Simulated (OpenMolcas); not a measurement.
# Ar²⁺: RASSCF and RASPT2 terms and fine-structure levels

Aim: the low terms and levels of Ar²⁺, with their order and spacing, then second-order correlation under several settings.

Method: state-averaged RASSCF and RASPT2, spin-orbit coupling by RASSI with atomic mean-field integrals. Code: OpenMolcas 26.06.

### 1 The atom as given

* Species: Ar²⁺ (argon, Z = 18, 16 electrons)
* Basis: ANO-RCC [8s7p5d4f2g], 100 functions
* Scalar Hamiltonian: DKH2, point nucleus
* Inactive shells: 1s 2s 2p
* Active space: 6 electrons in 9 orbitals (RAS2 3s 3p; RAS3 3d, at most 2 electrons)
* Some configurations of this space: 3p6, 3s 3p5, 3s2 3p4
* Orbitals: optimised for each spin and parity, averaged over the low roots

Outer shells as boxes (Hund's rule):

3p6
```
3p [↑↓][↑↓][↑↓]
```

3s 3p5
```
3s [↑ ]
3p [↑↓][↑↓][↑ ]
```

3s2 3p4
```
3s [↑↓]
3p [↑↓][↑ ][↑ ]
```

Each step is its own input file, run in one work folder so that later steps find the files of earlier ones. Labels, J, g values, rates, χT and fits are worked out afterwards by a script from the matrices that RASSI stores.

### 2 Basis and integrals

a.inp

```
&GATEWAY
Coord
1

Ar 0.0 0.0 0.0
Basis=ANO-RCC
Group=XYZ
NoMove
AngMom=0.0 0.0 0.0
AMFI
&SEWARD
```

Started as:

```bash
OMP_NUM_THREADS=1 MOLCAS_MEM=2252 MOLCAS_PROJECT=a pymolcas a.inp > a.log
```

Output:

```text
Basis set label: AR.ANO-RCC.........

      Electronic valence basis set:
      ------------------
      Associated Effective Charge  18.000000 au
      Associated Actual Charge     18.000000 au
      Nuclear Model: Point charge

      Shell  nPrim  nBasis  Cartesian Spherical Contaminant
         s      17       8        X
         p      12       7        X
         d       5       5                 X
         f       4       4                 X
         g       2       2                 X
                  Relativistic Douglas-Kroll-Hess integrals:
                    - DKH order of Hamiltonian: 2
                    - DKH order of Properties : 0
                  Atomic mean-field integrals
```

### 3 A small preliminary run for start orbitals

a.inp

```
&RASSCF
FileOrb=start.orb
Symmetry=1
Spin=3
nActEl=6 0 0
Inactive=2 3
Ras2=1 3
CIRoot=3 3 1
SDav=3
CIMx=300
Iter=120 100
PrWF=0.3
OrbListing=Nothing
MaxOrb=0
Atom
>>> COPY $Project.JobIph JOBPRE
```

Its output is not shown; its orbitals start the next step.

### 4 RASSCF: triplets of even parity, 3 roots

a.inp

```
&RASSCF
FileOrb=start.orb
Symmetry=1
Spin=3
nActEl=6 0 2
Inactive=2 3
Ras2=1 3
Ras3=5 0
CIRoot=3 3 1
SDav=333
CIMx=300
Iter=120 100
PrWF=0.3
OrbListing=Nothing
MaxOrb=0
Thrs=2.0e-7 1.0e-1 5.0e-4
Atom
>>> COPY $Project.JobIph JOB001
```

Output, cut to the lines that bear on the results:

```text
[...]
      Number of active orbitals                  9
[...]
      Spin quantum number                      1.0
[...]
      Active orbitals                            6   3
[...]
      Number of CSFs                           333
      Number of root(s) required                 3
[...]
      Convergence after  4 iterations
[...]
      Natural orbitals and occupation numbers for root  1
      sym 1:   1.972693   0.014600   0.011470   0.011470   0.014600   0.015585
      sym 2:   0.996638   1.966305   0.996638
      Natural orbitals and occupation numbers for root  2
      sym 1:   1.972693   0.011470   0.015585   0.014600   0.011470   0.014600
      sym 2:   1.966305   0.996638   0.996638
      Natural orbitals and occupation numbers for root  3
      sym 1:   1.972693   0.014600   0.014600   0.015585   0.011470   0.011470
      sym 2:   0.996638   0.996638   1.966305
::    RASSCF root number  1 Total energy:   -527.22246469
::    RASSCF root number  2 Total energy:   -527.22246469
::    RASSCF root number  3 Total energy:   -527.22246469
```

### 5 RASSCF: singlets of even parity, 7 roots

a.inp

```
&RASSCF
FileOrb=start.orb
Symmetry=1
Spin=1
nActEl=6 0 2
Inactive=2 3
Ras2=1 3
Ras3=5 0
CIRoot=7 7 1
SDav=292
CIMx=300
Iter=120 100
PrWF=0.3
OrbListing=Nothing
MaxOrb=0
Thrs=2.0e-7 1.0e-1 5.0e-4
Atom
>>> COPY $Project.JobIph JOB002
```

Output, cut to the lines that bear on the results:

```text
[...]
      Number of active orbitals                  9
[...]
      Spin quantum number                      0.0
[...]
      Active orbitals                            6   3
[...]
      Number of CSFs                           292
      Number of root(s) required                 7
[...]
      Convergence after  7 iterations
[...]
      Natural orbitals and occupation numbers for root  1
      sym 1:   1.970356   0.016329   0.020715   0.006550   0.016372   0.014827
      sym 2:   0.990502   1.964430   0.999919
      Natural orbitals and occupation numbers for root  2
      sym 1:   1.970356   0.019601   0.006484   0.014893   0.018890   0.014925
      sym 2:   1.559089   1.717169   0.678593
      Natural orbitals and occupation numbers for root  3
      sym 1:   1.970356   0.006545   0.015929   0.014832   0.016818   0.020669
      sym 2:   1.098911   0.901607   1.954332
::    RASSCF root number  1 Total energy:   -527.15140559
::    RASSCF root number  2 Total energy:   -527.15140559
[...]
::    RASSCF root number  4 Total energy:   -527.15140559
::    RASSCF root number  5 Total energy:   -527.15140559
::    RASSCF root number  6 Total energy:   -527.06527995
::    RASSCF root number  7 Total energy:   -526.03166806
```

### 6 Reference wave functions, triplets of odd parity, 3 roots

a.inp

```
&RASSCF
FileOrb=start.orb
Symmetry=2
Spin=3
nActEl=6 0 2
Inactive=2 3
Ras2=1 3
Ras3=5 0
CIRoot=3 3 1
SDav=378
CIMx=300
Iter=120 100
PrWF=0.3
OrbListing=Nothing
MaxOrb=0
Thrs=2.0e-7 1.0e-1 5.0e-4
Atom
>>> COPY $Project.JobIph JOB003
```

Started as:

```bash
OMP_NUM_THREADS=1 MOLCAS_MEM=2252 MOLCAS_PROJECT=a pymolcas a.inp > a.log
```

Output, cut to the lines that bear on the results:

```text
[...]
      Number of active orbitals                  9
[...]
      Spin quantum number                      1.0
[...]
      Active orbitals                            6   3
[...]
      Number of CSFs                           378
      Number of root(s) required                 3
[...]
      Convergence after  4 iterations
[...]
      Natural orbitals and occupation numbers for root  1
      sym 1:   1.193193   0.043858   0.035533   0.043858   0.067131   0.067131
      sym 2:   1.806484   0.936330   1.806484
      Natural orbitals and occupation numbers for root  2
      sym 1:   1.193193   0.067131   0.043858   0.035533   0.043858   0.067131
      sym 2:   1.806484   1.806484   0.936330
      Natural orbitals and occupation numbers for root  3
      sym 1:   1.193193   0.043858   0.067131   0.067131   0.043858   0.035533
      sym 2:   0.936330   1.806484   1.806484
::    RASSCF root number  1 Total energy:   -526.69979332
::    RASSCF root number  2 Total energy:   -526.69979332
::    RASSCF root number  3 Total energy:   -526.69979332
```

### 7 Reference wave functions, singlets of odd parity, 3 roots

a.inp

```
&RASSCF
FileOrb=start.orb
Symmetry=2
Spin=1
nActEl=6 0 2
Inactive=2 3
Ras2=1 3
Ras3=5 0
CIRoot=3 3 1
SDav=268
CIMx=300
Iter=120 100
PrWF=0.3
OrbListing=Nothing
MaxOrb=0
Thrs=2.0e-7 1.0e-1 5.0e-4
Atom
>>> COPY $Project.JobIph JOB004
```

Output, cut to the lines that bear on the results:

```text
[...]
      Number of active orbitals                  9
[...]
      Spin quantum number                      0.0
[...]
      Active orbitals                            6   3
[...]
      Number of CSFs                           268
      Number of root(s) required                 3
[...]
      Convergence after  7 iterations
[...]
      Natural orbitals and occupation numbers for root  1
      sym 1:   1.502355   0.196999   0.196999   0.067914   0.067914   0.024365
      sym 2:   1.524404   1.524404   0.894647
      Natural orbitals and occupation numbers for root  2
      sym 1:   1.502355   0.067914   0.024365   0.196999   0.067914   0.196999
      sym 2:   0.894647   1.524404   1.524404
      Natural orbitals and occupation numbers for root  3
      sym 1:   1.502355   0.067914   0.067914   0.024365   0.196999   0.196999
      sym 2:   1.524404   0.894647   1.524404
::    RASSCF root number  1 Total energy:   -526.53343019
::    RASSCF root number  2 Total energy:   -526.53343019
::    RASSCF root number  3 Total energy:   -526.53343019
```

### 8 State interaction with spin-orbit coupling

a.inp

```
&RASSI
NrOfJobIphs=4 3 7 3 3
1 2 3
1 2 3 4 5 6 7
1 2 3
1 2 3
IphNames
JOB001
JOB002
JOB003
JOB004
EJob
SpinOrbit
DIPRint=1.0
SOCoupling=1000.0
Subsets=2
MEES
Property=10
'ANGMOM' 1 'ANGMOM' 2 'ANGMOM' 3 'MLTPL  1' 1 'MLTPL  1' 2 'MLTPL  1' 3
'AMFI' 1 'AMFI' 2 'AMFI' 3 'MLTPL  2' 6
SOProperty=3
'ANGMOM' 1 'ANGMOM' 2 'ANGMOM' 3
```

Started as:

```bash
OMP_NUM_THREADS=1 MOLCAS_MEM=2252 MOLCAS_PROJECT=a pymolcas a.inp > a.log
```

Output:

```text
SPIN-FREE ENERGIES:
  (Shifted by EMIN (a.u.) =       -527.2224646932)

 SF State       Relative EMIN(au)   Rel lowest level(eV)    D:o, cm**(-1)      L_eff

     1             0.0000000000        0.0000000000              0.0000         1.0
     2             0.0000000000        0.0000000000              0.0000         1.0
     3             0.0000000000        0.0000000000              0.0000         1.0
     4             0.0710591081        1.9336168357          15595.6715         2.0
     5             0.0710591081        1.9336168357          15595.6715         2.0
     6             0.0710591081        1.9336168357          15595.6715         2.0
     7             0.0710591081        1.9336168357          15595.6715         2.0
     8             0.0710591081        1.9336168357          15595.6715         2.0
     9             0.1571847452        4.2772148136          34498.0640         0.0
    11             0.5226713769       14.2226127176         114713.1078         1.0
    12             0.5226713769       14.2226127176         114713.1078         1.0
    13             0.5226713769       14.2226127176         114713.1078         1.0
    14             0.6890344994       18.7495838995         151225.5927         1.0
    15             0.6890344994       18.7495838995         151225.5927         1.0
    16             0.6890344994       18.7495838995         151225.5927         1.0
    10             1.1907966324       32.4032271047         261349.6519         0.0
     Dipole printing threshold changed to   1.00000000E+00

++ Dipole transition strengths (spin-free states):
   -----------------------------------------------
     for osc. strength at least  1.00000000E+00

  ( Max oscillator strength is only    2.5796057412242862E-002 )
--
Eigenvalues of complex Hamiltonian:
   -----------------------------------
  (Shifted by EMIN (a.u.) =       -527.2224646932)

 SO State       Relative EMIN(au)   Rel lowest level(eV)    D:o, cm**(-1)     J-value

     1            -0.0023480680        0.0000000000              0.0000         1.4
     2            -0.0023480680        0.0000000000              0.0000         1.8
     3            -0.0023480680        0.0000000000              0.0000         1.4
     4            -0.0023480680        0.0000000000              0.0000         1.7
     5            -0.0023480680        0.0000000000              0.0000         1.5
     6             0.0022144611        0.1241527440           1001.3594         0.6
     7             0.0022144611        0.1241527440           1001.3594         0.6
     8             0.0022144611        0.1241527440           1001.3594         1.0
     9             0.0041792910        0.1776184875           1432.5897         0.0
    10             0.0711927150        2.0011466508          16140.3362         1.1
    11             0.0711927150        2.0011466508          16140.3362         1.8
    12             0.0711927150        2.0011466508          16140.3362         1.0
    13             0.0711927150        2.0011466508          16140.3362         1.9
    14             0.0711927150        2.0011466508          16140.3362         1.8
    15             0.1574329848        4.3478639448          35067.8877         0.0
    16             0.5205866172       14.2297777026         114770.8973         1.1
    17             0.5205866172       14.2297777026         114770.8973         1.8
    18             0.5205866172       14.2297777026         114770.8973         1.8
    19             0.5205866172       14.2297777026         114770.8973         1.3
    20             0.5205866172       14.2297777026         114770.8973         1.8
    21             0.5247132011       14.3420677697         115676.5777         1.0
    22             0.5247132011       14.3420677697         115676.5777         0.6
    23             0.5247132011       14.3420677697         115676.5777         0.6
    24             0.5268408963       14.3999653067         116143.5529         0.0
    25             0.6890774349       18.8146464214         151750.3574         0.6
    26             0.6890774349       18.8146464214         151750.3574         0.6
    27             0.6890774349       18.8146464214         151750.3574         1.0
    28             1.1907980241       32.4671591604         261865.2987         0.0
Weights of the five most important spin-orbit-free states for each spin-orbit state.

 SO State  Total energy (au)           Spin-free states, spin, and weights
 -------------------------------------------------------------------------------------------------------
    1        -0.002348       3 1.0  0.5566    1 1.0  0.2698    2 1.0  0.1718    4 0.0  0.0009    6 0.0  0.0004
    2        -0.002348       3 1.0  0.5738    2 1.0  0.3015    1 1.0  0.1229    5 0.0  0.0016    6 0.0  0.0001
    3        -0.002348       2 1.0  0.4163    1 1.0  0.3655    3 1.0  0.2164    7 0.0  0.0009    6 0.0  0.0007
    4        -0.002348       1 1.0  0.4014    2 1.0  0.3418    3 1.0  0.2549    4 0.0  0.0007    7 0.0  0.0004
    5        -0.002348       1 1.0  0.5040    2 1.0  0.4323    3 1.0  0.0619    8 0.0  0.0009    6 0.0  0.0003
    6         0.002214       3 1.0  0.4610    2 1.0  0.3420    1 1.0  0.1970    6 0.0  0.0000    5 0.0  0.0000
    7         0.002214       3 1.0  0.4171    1 1.0  0.3424    2 1.0  0.2405    9 0.0  0.0000    4 0.0  0.0000
    8         0.002214       1 1.0  0.4606    2 1.0  0.4175    3 1.0  0.1219    7 0.0  0.0000    5 0.0  0.0000
    9         0.004179       3 1.0  0.3328    1 1.0  0.3328    2 1.0  0.3328    9 0.0  0.0016   10 0.0  0.0000
   10         0.071193       8 0.0  0.9982    1 1.0  0.0009    2 1.0  0.0007    3 1.0  0.0002    7 0.0  0.0000
   11         0.071193       7 0.0  0.9982    1 1.0  0.0007    2 1.0  0.0007    3 1.0  0.0004    8 0.0  0.0000
   12         0.071193       6 0.0  0.9982    1 1.0  0.0008    3 1.0  0.0005    2 1.0  0.0005    7 0.0  0.0000
```

These steps: 46 s of run time, 1 thread of Intel Xeon Platinum 8259CL at 2.50GHz (Skylake/Cascade Lake), shared host.

The roots that group into whole terms:

| configuration | term | E (eV) |
| --- | --- | --- |
| 3s2 3p4 | 3P | 0.0000 |
| 3s2 3p4 | 1D | 1.9336 |
| 3s2 3p4 | 1S | 4.2772 |
| 3s 3p5 | 3P* | 14.2226 |

Fine-structure levels, from the RASSI matrices grouped by J:

```tsv
Configuration	Term	J	E (eV)	g	Leading %
3s2 3p4	3P	2	0.0000	1.500	100
3s2 3p4	3P	1	0.1242	1.501	100
3s2 3p4	3P	0	0.1776		100
3s2 3p4	1D	2	2.0011	1.001	100
3s2 3p4	1S	0	4.3479		100
3s 3p5	3P*	2	14.2298	1.501	100
3s 3p5	3P*	1	14.3421	1.501	100
3s 3p5	3P*	0	14.4000		100
```

The table of levels holds 8 of 10 computed; the rest, higher up, is left out.

Orbitals of the lowest block:

| shell | space | energy (hartree) | mean occupation | ⟨r²⟩ (bohr²) |
| --- | --- | --- | --- | --- |
| 1s | inactive | -120.2061 | 2.000 | 0.00983 |
| 2s | inactive | -13.4931 | 2.000 | 0.193 |
| 2p | inactive | -10.6621 | 6.000 | 0.173 |
| 3s | RAS2 |  | 1.973 | 2.05 |
| 3p | RAS2 |  | 3.960 | 2.49 |
| 3d | RAS3 |  | 0.068 | 2.29 |

Transitions at RASSCF energies (vacuum wavelengths; branching counts decays inside the model space alone):

| upper | lower | type | λ (nm) | A (s-1) | branching % |
| --- | --- | --- | --- | --- | --- |
| 3s 3p5 3P* 1 | 3s2 3p4 3P2 | E1 | 86.45 | 2.05e+08 | 42.5 |
| 3s 3p5 3P* 0 | 3s2 3p4 3P1 | E1 | 86.85 | 4.86e+08 | 100.0 |
| 3s 3p5 3P* 2 | 3s2 3p4 3P2 | E1 | 87.13 | 3.60e+08 | 75.4 |
| 3s 3p5 3P* 1 | 3s2 3p4 3P1 | E1 | 87.2 | 1.20e+08 | 24.8 |
| 3s 3p5 3P* 1 | 3s2 3p4 3P0 | E1 | 87.53 | 1.58e+08 | 32.7 |
| 3s 3p5 3P* 2 | 3s2 3p4 3P1 | E1 | 87.9 | 1.17e+08 | 24.5 |
| 3s 3p5 3P* 1 | 3s2 3p4 1D2 | E1 | 100.5 | 2.58e+04 | 0.0 |
| 3s 3p5 3P* 2 | 3s2 3p4 1D2 | E1 | 101.4 | 4.16e+05 | 0.1 |
| 3s 3p5 3P* 1 | 3s2 3p4 1S0 | E1 | 124.1 | 6.92e+04 | 0.0 |
| 3s2 3p4 1S0 | 3s2 3p4 3P2 | E2 | 285.2 | 2.47e-02 | 0.4 |
| 3s2 3p4 1S0 | 3s2 3p4 3P1 | M1 | 293.5 | 3.47e+00 | 59.5 |
| 3s2 3p4 1S0 | 3s2 3p4 1D2 | E2 | 528.3 | 2.34e+00 | 40.1 |
| 3s2 3p4 1D2 | 3s2 3p4 3P2 | M1 | 619.6 | 3.10e-01 | 78.0 |
| 3s2 3p4 1D2 | 3s2 3p4 3P2 | E2 | 619.6 | 1.59e-03 | 0.4 |
| 3s2 3p4 1D2 | 3s2 3p4 3P1 | M1 | 660.5 | 8.54e-02 | 21.5 |
| 3s2 3p4 1D2 | 3s2 3p4 3P1 | E2 | 660.5 | 1.65e-04 | 0.0 |
| 3s2 3p4 1D2 | 3s2 3p4 3P0 | E2 | 679.9 | 4.76e-05 | 0.0 |
| 3s2 3p4 3P1 | 3s2 3p4 3P2 | M1 | 9986 | 2.26e-02 | 100.0 |
| 3s 3p5 3P* 1 | 3s 3p5 3P* 2 | M1 | 11040 | 1.68e-02 | 0.0 |
| 3s 3p5 3P* 0 | 3s 3p5 3P* 1 | M1 | 21410 | 5.52e-03 | 0.0 |
| 3s2 3p4 3P0 | 3s2 3p4 3P1 | M1 | 23190 | 4.34e-03 | 100.0 |

(Continued in part 2 of 3.)
